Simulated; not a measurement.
# YFe12: a trial structure relaxed, part 2 of 3

Where does YFe12 go from the start given, structure listed in a database for this formula (I4/mmm, No. 139)?

DFT PBE, scalar-relativistic, plane waves, PAW. The steps go on from the part before.

### 3 Relaxing cell and atoms

The input, input.yaml:

```yaml
crystal:
  lattice:
    - [-4.234155, 4.234155, 2.347329]
    - [4.234155, -4.234155, 2.347329]
    - [4.234155, 4.234155, -2.347329]
  atoms:
    - { symbol: "Y", position: [0.0, 0.0, 0.0], spin: -0.26 }
    - { symbol: Fe, position: [0.357789, 0.0, 0.357789], spin: 2.82 }
    - { symbol: Fe, position: [0.642211, 0.0, 0.642211], spin: 2.82 }
    - { symbol: Fe, position: [0.0, 0.642211, 0.642211], spin: 2.82 }
    - { symbol: Fe, position: [0.0, 0.357789, 0.357789], spin: 2.82 }
    - { symbol: Fe, position: [0.5, 0.726533, 0.226533], spin: 2.57 }
    - { symbol: Fe, position: [0.5, 0.273467, 0.773467], spin: 2.57 }
    - { symbol: Fe, position: [0.726533, 0.5, 0.226533], spin: 2.57 }
    - { symbol: Fe, position: [0.273467, 0.5, 0.773467], spin: 2.57 }
    - { symbol: Fe, position: [0.0, 0.0, 0.5], spin: 2.04 }
    - { symbol: Fe, position: [0.5, 0.5, 0.5], spin: 2.04 }
    - { symbol: Fe, position: [0.0, 0.5, 0.0], spin: 2.04 }
    - { symbol: Fe, position: [0.5, 0.0, 0.0], spin: 2.04 }
basis:
  ecutwfc: 420
kpoints:
  mp_grid: { grid: [10, 10, 10] }
hamiltonian:
  xc: pbe
scf:
  occupations: { method: gaussian, width: 0.1 }
output:
  forces: true
  stress: true
  eigenvalues: true
  populations: true
magnetization:
  spin_polarized: true
relax:
  adjacent_minimum: "off"
  f_tol: 0.01
  max_steps: 80
  cell: { stress_tol: 0.05 }
```

The run is started by

```console
$ dft run input.yaml --threads 4 --pin off --max-ram 10240MiB --backend cpu --events-out ev --progress --plain --runs-dir out
```

Output:

```text
Warning: RAYON_NUM_THREADS=4 ignored (pool sized by the plan → 4); use --threads N
Engine: dft, x86_64-unknown-linux-gnu
Pseudopotentials: kind: paw
Pseudopotential: Y, paw, valence charge 11, recommended cutoff 420 eV (normal), Y.paw
Pseudopotential: Fe, paw, valence charge 16, recommended cutoff 420 eV (normal), Fe.paw
Functional definition: PBE
  parameter kappa = 0.804
  parameter beta = 0.06672455060314922
  exchange = pbe_x(kappa = kappa, mu = beta*pi^2/3)
  correlation = pbe_c(beta = beta)
Crystal: 13 atoms, lattice volume = 168.332 Å³
Basis set: ecut = 420 eV, 3307 PW (Γ), exchange–correlation on 90×90×90 points (8 copies of the dense FFT grid, shifted against one another)
Bands: 140, of which v1, the nominal top of the filled ones, is band 102 counted from 1 (101 counted from 0)
Symmetry: 16 space group operations
Space group: I4/mmm (ITA 139), of the structure as read, at distance tolerance 5.5e-5 Å
Magnetic group: BNS 139.531 (UNI 1191), of the structure as read, at distance tolerance 5.5e-5 Å
k-points: 102 of 1000
Non-local potential: Y, projectors of the file, l = 0: 3, l = 1: 2, l = 2: 2, l = 3: 1
Non-local potential: Fe, projectors of the file, l = 0: 3, l = 1: 2, l = 2: 3, l = 3: 1
PAW form: soft (Blöchl's): semilocal exchange-correlation on the pseudo side does not see the compensation charge
PAW one-centre angular grid: Y, 590 points (default); XC on 64 Gauss nodes
PAW one-centre angular grid: Fe, 590 points (default); XC on 64 Gauss nodes
Initial density: superposition of atomic densities (chi_scale 0.1, normalization cell, long waves kept (reshape's long-wave potential 0.01 eV rms))
Starting moments: Σ|m| = 29.98 μB on 13 of 13 sites
Initial wavefunctions: pseudopotential atomic-orbital guess
Functional: x = pbe(κ = 0.804, μ = 0.2195149727645171), c = pbe(β = 0.06672455060314922)
SCF iter   1: F=—  HF=-57616.698792 eV  |F-HF|=—  |Δ(HF+E_count)|=         —  Δρ=7.47e-2 (↑6.53e-2 ↓7.47e-2)  dr2=2.35e1  dr2_m=4.90e-1  M=25.847 μB ∫|m|=27.187 μB  β_m=0.30  ethr=3.10e-3  ⟨swp⟩=4.6  Hψ=83134  notcnv=0  defer=1485
Mixer restart at iter 1: flushing history
preconditioner: auto → Kerker (q_TF=auto, 2.815 Å⁻¹)  [metal: Δε(μ)=0.000 eV  Ē_g=7.788 eV  σ=0.100 eV  W_gap=0.00  n_scr=54 (ndim 8)  ℏωp=29.3 eV  f_vac=0.000  D(μ)=13.77/eV (n_scr^D=150)]
spin=Collinear: Kerker preconditioning applied to the charge; magnetization (m = ρ↑ − ρ↓) channel mixes plain (no charge-response kernel on spin).
SCF iter   2: F=—  HF=-57609.234261 eV  |F-HF|=—  |Δ(HF+E_count)|=    7.46e0  Δρ=3.73e-2 (↑1.39e-2 ↓3.73e-2)  dr2=3.30e0  dr2_m=5.42e-1  M=26.472 μB ∫|m|=28.047 μB  β_m=0.37  ethr=3.10e-3  ⟨swp⟩=2.8  Hψ=49095  notcnv=0  defer=3641
SCF iter   3: F=—  HF=-57611.080600 eV  |F-HF|=—  |Δ(HF+E_count)|=    1.85e0  Δρ=1.68e-2 (↑1.68e-2 ↓1.55e-2)  dr2=7.27e-1  dr2_m=3.18e-1  M=26.565 μB ∫|m|=28.438 μB  β_m=0.65  ethr=1.63e-3  ⟨swp⟩=2.0  Hψ=34503  notcnv=0  defer=3656
SCF iter   4: F=—  HF=-57614.222036 eV  |F-HF|=—  |Δ(HF+E_count)|=    3.14e0  Δρ=1.54e-2 (↑1.54e-2 ↓6.13e-3)  dr2=8.88e-1  dr2_m=5.21e-2  M=26.453 μB ∫|m|=28.711 μB  β_m=0.83  ethr=3.58e-4  ⟨swp⟩=2.6  Hψ=45670  notcnv=0  defer=3656
SCF iter   5: F=—  HF=-57614.557476 eV  |F-HF|=—  |Δ(HF+E_count)|=   3.35e-1  Δρ=8.83e-3 (↑8.83e-3 ↓7.00e-3)  dr2=3.53e-1  dr2_m=3.12e-3  M=26.200 μB ∫|m|=28.657 μB  β_m=0.65  ethr=3.58e-4  ⟨swp⟩=2.5  Hψ=44328  notcnv=0  defer=3628
SCF iter   6: F=—  HF=-57614.532567 eV  |F-HF|=—  |Δ(HF+E_count)|=   2.49e-2  Δρ=2.38e-3 (↑2.07e-3 ↓2.38e-3)  dr2=3.19e-2  dr2_m=1.86e-3  M=26.157 μB ∫|m|=28.648 μB  β_m=0.82  ethr=1.74e-4  ⟨swp⟩=2.0  Hψ=43026  notcnv=0  defer=3703
SCF iter   7: F=—  HF=-57614.536981 eV  |F-HF|=—  |Δ(HF+E_count)|=         —  Δρ=2.41e-3 (↑2.41e-3 ↓1.66e-3)  dr2=4.57e-3  dr2_m=5.55e-3  M=26.185 μB ∫|m|=28.758 μB  β_m=0.82  ethr=1.57e-5  ⟨swp⟩=2.0  Hψ=41794  notcnv=0  defer=3696
Mixer restart at iter 7: flushing history
SCF iter   8: F=—  HF=-57614.536234 eV  |F-HF|=—  |Δ(HF+E_count)|=   7.47e-4  Δρ=7.75e-4 (↑7.75e-4 ↓6.18e-4)  dr2=9.21e-4  dr2_m=4.37e-4  M=26.158 μB ∫|m|=28.741 μB  β_m=0.86  ethr=2.25e-6  ⟨swp⟩=2.0  Hψ=38736  notcnv=0  defer=3696
SCF iter   9: F=—  HF=-57614.536521 eV  |F-HF|=—  |Δ(HF+E_count)|=   2.87e-4  Δρ=1.15e-3 (↑1.15e-3 ↓3.16e-4)  dr2=1.94e-3  dr2_m=4.36e-4  M=26.198 μB ∫|m|=28.788 μB  β_m=0.71  ethr=4.54e-7  ⟨swp⟩=2.2  Hψ=49039  notcnv=0  defer=3696
SCF iter  10: F=—  HF=-57614.535933 eV  |F-HF|=—  |Δ(HF+E_count)|=   5.88e-4  Δρ=9.85e-5 (↑9.85e-5 ↓9.72e-5)  dr2=2.31e-5  dr2_m=6.56e-6  M=26.178 μB ∫|m|=28.771 μB  β_m=0.86  ethr=4.54e-7  ⟨swp⟩=2.0  Hψ=45901  notcnv=0  defer=3696
SCF iter  11: F=—  HF=-57614.535955 eV  |F-HF|=—  |Δ(HF+E_count)|=   2.19e-5  Δρ=1.13e-4 (↑9.83e-5 ↓1.13e-4)  dr2=5.73e-5  dr2_m=1.05e-6  M=26.181 μB ∫|m|=28.775 μB  β_m=0.86  ethr=1.14e-8  ⟨swp⟩=2.0  Hψ=47416  notcnv=0  defer=3696
SCF iter  12: F=—  HF=-57614.535952 eV  |F-HF|=—  |Δ(HF+E_count)|=   2.89e-6  Δρ=5.73e-5 (↑5.73e-5 ↓2.21e-5)  dr2=2.59e-6  dr2_m=1.61e-6  M=26.182 μB ∫|m|=28.778 μB  β_m=0.92  ethr=1.14e-8  ⟨swp⟩=2.0  Hψ=48607  notcnv=0  defer=3696
SCF iter  13: F=—  HF=-57614.535952 eV  |F-HF|=—  |Δ(HF+E_count)|=   3.65e-7  Δρ=3.14e-5 (↑3.14e-5 ↓8.33e-6)  dr2=1.10e-6  dr2_m=4.07e-7  M=26.183 μB ∫|m|=28.778 μB  β_m=0.96  ethr=1.28e-9  ⟨swp⟩=2.0  Hψ=37900  notcnv=0  defer=3696
SCF iter  14: F=—  HF=-57614.535952 eV  |F-HF|=—  |Δ(HF+E_count)|=   2.63e-7  Δρ=1.71e-5 (↑1.71e-5 ↓1.21e-5)  dr2=1.04e-6  dr2_m=1.41e-8  M=26.182 μB ∫|m|=28.778 μB  β_m=0.67  ethr=5.44e-10  ⟨swp⟩=2.0  Hψ=47207  notcnv=0  defer=3696
SCF iter  15: F=—  HF=-57614.535952 eV  |F-HF|=—  |Δ(HF+E_count)|=   1.15e-7  Δρ=3.85e-6 (↑3.44e-6 ↓3.85e-6)  dr2=6.74e-8  dr2_m=1.49e-9  M=26.182 μB ∫|m|=28.778 μB  β_m=0.84  ethr=5.12e-10  ⟨swp⟩=2.0  Hψ=35691  notcnv=0  defer=3696
SCF iter  16: F=-57614.535952 eV  HF=-57614.535952 eV  |F-HF|=6.05e-9  |Δ(HF+E_count)|=   3.73e-9  Δρ=1.30e-6 (↑1.16e-6 ↓1.30e-6)  dr2=8.21e-9  dr2_m=1.56e-10  M=26.182 μB ∫|m|=28.778 μB  ethr=3.32e-11  ⟨swp⟩=7.7  Hψ=115917  notcnv=0
SCF 1 converged in 16 iterations: F = -57614.535952 eV  dr2 = 8.21e-9
relax step   1: F+E_penalty+E_count = -57614.53595193 eV  Δ(F+E_penalty+E_count) = +0.000e0 eV  max|allowed force component| = 1.082e-1 eV/Å  Δτ_max = 0.0000 Å  P = -1.385 GPa  Ω = 168.332 Å³  (16 SCF iters, dr2 threshold 1.00e-7 eV, accepted)
[... 18 lines left out ...]
relax step   2: F+E_penalty+E_count = -57614.54492591 eV  Δ(F+E_penalty+E_count) = -8.974e-3 eV  max|allowed force component| = 6.648e-2 eV/Å  Δτ_max = 0.0037 Å  P = -0.620 GPa  Ω = 167.411 Å³  energy of the carried Pulay correction = +4.513e-4 eV  (9 SCF iters, dr2 threshold 1.30e-6 eV, accepted)
[... 14 lines left out ...]
relax step   3: F+E_penalty+E_count = -57614.54833540 eV  Δ(F+E_penalty+E_count) = -3.409e-3 eV  max|allowed force component| = 6.899e-3 eV/Å  Δτ_max = 0.0073 Å  P = -0.022 GPa  Ω = 166.704 Å³  energy of the carried Pulay correction = +7.997e-4 eV  (9 SCF iters, dr2 threshold 1.30e-6 eV, accepted)
[... 14 lines left out ...]
relax step   4: F+E_penalty+E_count = -57614.54837074 eV  Δ(F+E_penalty+E_count) = -3.534e-5 eV  max|allowed force component| = 1.305e-3 eV/Å  Δτ_max = 0.0004 Å  P = +0.005 GPa  Ω = 166.675 Å³  energy of the carried Pulay correction = +8.141e-4 eV  (9 SCF iters, dr2 threshold 1.37e-8 eV, accepted)
[... 13 lines left out ...]
relax step   5: F+E_penalty+E_count = -57614.54758341 eV  Δ(F+E_penalty+E_count) = +7.873e-4 eV  max|allowed force component| = 1.287e-3 eV/Å  Δτ_max = 0.0000 Å  P = +0.004 GPa  Ω = 166.675 Å³  stress off target by 1.09e-2 GPa  SCF on the basis re-selected at this cell (its energy is not comparable with the rows above)  (9 SCF iters)
basis re-selected at this cell: Δ(F+E_penalty+E_count) = +7.873e-4 eV, ΔP = -0.001 GPa vs the last step (what re-selecting the basis moved, of the pressure what is left beyond the Pulay correction that the steps carried, after the strain that the cell walked since its last selection, with what the two solves' SCF thresholds leave and, on support functions, any second-order correction that the steps lacked; it is no measure of the basis error at this ecutwfc). This SCF's stress stands 1.09e-2 GPa from its target on what of the cell is left free (relax.cell.stress_tol is 5.00e-2 GPa) and its largest allowed force component is 1.29e-3 eV/Å (relax.f_tol is 1.00e-2 eV/Å): within both
SCF converged after 9 iterations
Magnetization: 25.7859 μB (114.3930 up, 88.6070 down)
Absolute magnetization: 28.3189 μB (∫|ρ↑−ρ↓|, with the PAW one-centre terms)
Spin contamination: 0.7366 ħ² per cell (⟨S²⟩ above its minimum at these occupations)
Per-site moments (μB) at R_I (Å): [(-0.23002797429937322, 1.2476507739718985), (2.5372492171808205, 0.983458212608485), (2.5372492171808196, 0.983458212608485), (2.5372492171808183, 0.983458212608485), (2.5372492171808187, 0.983458212608485), (2.3061011285659063, 0.9979549961523068), (2.306101128565906, 0.9979549961523065), (2.306101128565903, 0.9979549961523068), (2.306101128565903, 0.9979549961523065), (1.8510029698903645, 0.9667009909309765), (1.851002969890363, 0.9667009909309765), (1.851002969890364, 0.9667009909309767), (1.8510029698903634, 0.9667009909309767)]
Free energy (F): -57614.547583 eV
Harris-Foulkes:  -57614.547583 eV  (|F-HF|=9.46e-11)
Internal energy: -57614.482561 eV  (E = F + TS)
E sigma→0 (E₀):  -57614.515072 eV
Entropy (-TS):   -0.065022 eV (-5.002 meV/atom)
Fermi energy:    16.888996 eV
--- Per-component energies (eV) ---
  E_band       = -2879.583241
  E_kinetic    = 4510.960095
  E_local      = -28984.893567  (includes V_loc(G=0)·N_el)
  E_nonlocal   = 2673.891266
  E_hartree    = 12292.540143
  E_xc         = -1587.413585
  E_vxc        = -2019.837876  (∫ρ·V_xc dr)
  E_paw        = -19223.522286  (= ΣΔE_a)
  E_vpaw       = -3644.792950  (= ΣTr[D̂ρ^β])
  E_aug_tail   = 0.009653  (compensation charges beyond the density's cutoff)
  E_ewald      = -27296.054278
  E_smearing   = -0.065022  (= −TS)
  E_closure    = 0.000000  (closes the sum)
  Σ components = -57614.547583   (vs F -57614.547583, Δ=0.00e0)
--- Forces (eV/Å), atoms counted from 1 ---
  atom   1  Y     -0.00000000    -0.00000000    -0.00000000
  atom   2  Fe     0.00000000    -0.00008251    -0.00000000
  atom   3  Fe    -0.00000000     0.00008251     0.00000000
  atom   4  Fe     0.00008251    -0.00000000    -0.00000000
  atom   5  Fe    -0.00008251    -0.00000000     0.00000000
  atom   6  Fe     0.00128675     0.00000000     0.00000000
  atom   7  Fe    -0.00128675     0.00000000     0.00000000
  atom   8  Fe     0.00000000     0.00128675     0.00000000
  atom   9  Fe    -0.00000000    -0.00128675    -0.00000000
  atom  10  Fe     0.00000000    -0.00000000    -0.00000000
  atom  11  Fe     0.00000000    -0.00000000     0.00000000
  atom  12  Fe     0.00000000    -0.00000000     0.00000000
  atom  13  Fe     0.00000000    -0.00000000    -0.00000000
  max |Σ_I F_I| component: 1.02e-17 eV/Å
--- Stress (GPa, compression-positive) ---
        0.010922      -0.000000       0.000000
       -0.000000       0.010922      -0.000000
        0.000000       0.000000      -0.010654
  P = ⅓ Tr σ = 0.0037 GPa (0.037 kbar)
--- Band table (eV; the first three rows and the last of 204) ---
  k-point 0 ↑: bands = ["-71.3277", "-71.3170", "-71.2974", "-71.2974", "-71.1534", "-71.1445", "-71.1445", "-71.1403", "-70.8801", "-70.8734", "-70.8196", "-70.8196", "-37.4662", "-37.4662", "-37.4319", "-37.4234", "-37.3984", "-37.3800", "-37.3673", "-37.3663", "-37.3663", "-37.3586", "-37.3313", "-37.3313", "-37.2487", "-37.2106", "-37.2106", "-37.2092", "-37.1896", "-37.1874", "-37.1874", "-37.1766", "-37.1604", "-37.1460", "-37.1325", "-37.1325", "-37.0903", "-37.0903", "-36.8990", "-36.8990", "-36.8709", "-36.8437", "-36.8362", "-36.8117", "-36.8117", "-36.8079", "-36.7220", "-36.7128", "-24.5787", "-4.6428", "-4.6428", "-4.6426", "8.9124", "11.8181", "12.0106", "12.1848", "12.4717", "12.4717", "12.8461", "12.8971", "12.8971", "12.9121", "13.0740", "13.1988", "13.2847", "13.4876", "13.5097", "13.6398", "13.6721", "13.6721", "13.6910", "13.6910", "13.7797", "13.8000", "14.0316", "14.1564", "14.2223", "14.2223", "14.2821", "14.2821", "14.3369", "14.3925", "14.3933", "14.3933", "14.5070", "14.7026", "14.7283", "14.9080", "14.9407", "15.1282", "15.1282", "15.2935", "15.2935", "15.5772", "15.5884", "15.5884", "15.7238", "15.7257", "15.8454", "15.8454", "15.9277", "16.0250", "16.0689", "16.0738", "16.0738", "16.3821", "16.3821", "16.4353", "16.5899", "16.6732", "16.6732", "16.7598", "16.7959", "16.7959", "17.1585", "17.5519", "17.5519", "18.4823", "18.4823", "18.6056", "19.5996", "19.5996", "19.7031", "19.7894", "19.8966", "19.8966", "20.5393", "22.0488", "22.2082", "24.0301", "24.0301", "24.2429", "25.1579", "26.7090", "27.0795", "27.0795", "27.5877", "28.4155", "28.7988", "28.8322"]
[... 3 lines left out ...]
--- Relaxed structure (4 steps of the walk, 4 accepted, 1 SCFs on fresh bases) ---
  F+E_penalty+E_count = -57614.54758341 eV   max|allowed force component| = 1.287e-3 eV/Å   (the final SCF, on the basis selected at the relaxed cell)
  cell:  # Å, volume = 166.6745 Å³
    - [-4.21667849763913, 4.21667849763913, 2.3435175537720645]
    - [4.21667849763913, -4.21667849763913, 2.3435175537720645]
    - [4.21667849763913, 4.21667849763913, -2.3435175537720645]
  atoms:
    - { symbol: Y, position: [1.0833352088633521e-20, -8.371226613944142e-21, 2.4621254746894664e-21] }
    - { symbol: Fe, position: [0.358648156196283, -8.371226613944046e-21, 0.358648156196283] }
    - { symbol: Fe, position: [0.6413518438037171, -8.371226613944091e-21, 0.6413518438037171] }
    - { symbol: Fe, position: [1.0833352088633527e-20, 0.6413518438037171, 0.6413518438037171] }
    - { symbol: Fe, position: [1.0833352088633502e-20, 0.358648156196283, 0.358648156196283] }
    - { symbol: Fe, position: [0.5, 0.7278714976755482, 0.22787149767554818] }
    - { symbol: Fe, position: [0.49999999999999994, 0.27212850232445185, 0.772128502324452] }
    - { symbol: Fe, position: [0.7278714976755482, 0.5, 0.22787149767554818] }
    - { symbol: Fe, position: [0.27212850232445185, 0.49999999999999994, 0.772128502324452] }
    - { symbol: Fe, position: [-5.551115123125783e-17, -5.551115123125783e-17, 0.5] }
    - { symbol: Fe, position: [0.5, 0.5, 0.5] }
    - { symbol: Fe, position: [5.551115123125783e-17, 0.5, 0.0] }
    - { symbol: Fe, position: [0.5, 5.551115123125783e-17, 0.0] }
--- Löwdin populations: 13 sites ---
  site symbol       q [e]    m [muB]
     0      Y     11.1385    -0.5798
     1     Fe     15.7008     2.5863
     2     Fe     15.7008     2.5863
     3     Fe     15.7008     2.5863
     4     Fe     15.7008     2.5863
     5     Fe     15.7668     2.3509
     6     Fe     15.7668     2.3509
     7     Fe     15.7668     2.3509
     8     Fe     15.7668     2.3509
     9     Fe     15.8624     1.8747
    10     Fe     15.8624     1.8747
    11     Fe     15.8624     1.8747
    12     Fe     15.8624     1.8747
  spilling = 0.012519 (of n_electrons = 203.000000)
```

It took 10 min on 4 threads of Intel Xeon Platinum 8488C (Sapphire Rapids), shared host; peak memory 3.4 GiB.

Step by step:

| step | energy from step 1 (eV/cell) | largest force component (eV/Å) | pressure (GPa) | volume (Å³) |
| --- | --- | --- | --- | --- |
| 1 | 0.0000 | 0.1082 | -1.38 | 168.33 |
| 2 | -0.0090 | 0.0665 | -0.62 | 167.41 |
| 3 | -0.0124 | 0.0069 | -0.02 | 166.70 |
| 4 | -0.0124 | 0.0013 | 0.01 | 166.67 |
| 5 | -0.0116 | 0.0013 | 0.00 | 166.67 |

Step 1 is the start. Step 5 repeats the geometry before it on a plane-wave basis chosen anew for that cell, so its energy need not be comparable with the rows above.

Lengths and angles in the start's conventional setting:

|  | before | after | change |
| --- | --- | --- | --- |
| a (Å) | 8.468 | 8.433 | -0.4 % |
| b (Å) | 8.468 | 8.433 | -0.4 % |
| c (Å) | 4.695 | 4.687 | -0.2 % |
| volume (Å³/atom) | 12.95 | 12.82 | -1.0 % |
| shortest distance (Å) | 2.347 | 2.344 | -0.2 % |
| space group (0.01 Å) | I4/mmm | I4/mmm | same |

The run keeps the 16 symmetry operations of the start, so it could not have lowered the symmetry.

By site:

```csv
atom,moment in the atom's sphere (μB),Löwdin electrons
Y1,-0.23,11.14
Fe2,2.54,15.70
Fe3,2.54,15.70
Fe4,2.54,15.70
Fe5,2.54,15.70
Fe6,2.31,15.77
Fe7,2.31,15.77
Fe8,2.31,15.77
Fe9,2.31,15.77
Fe10,1.85,15.86
Fe11,1.85,15.86
Fe12,1.85,15.86
Fe13,1.85,15.86
```

The Löwdin counts miss 2.54 of the 203 electrons, which the atomic orbitals do not span, so they are no charges.

[end of part 2 of 3]
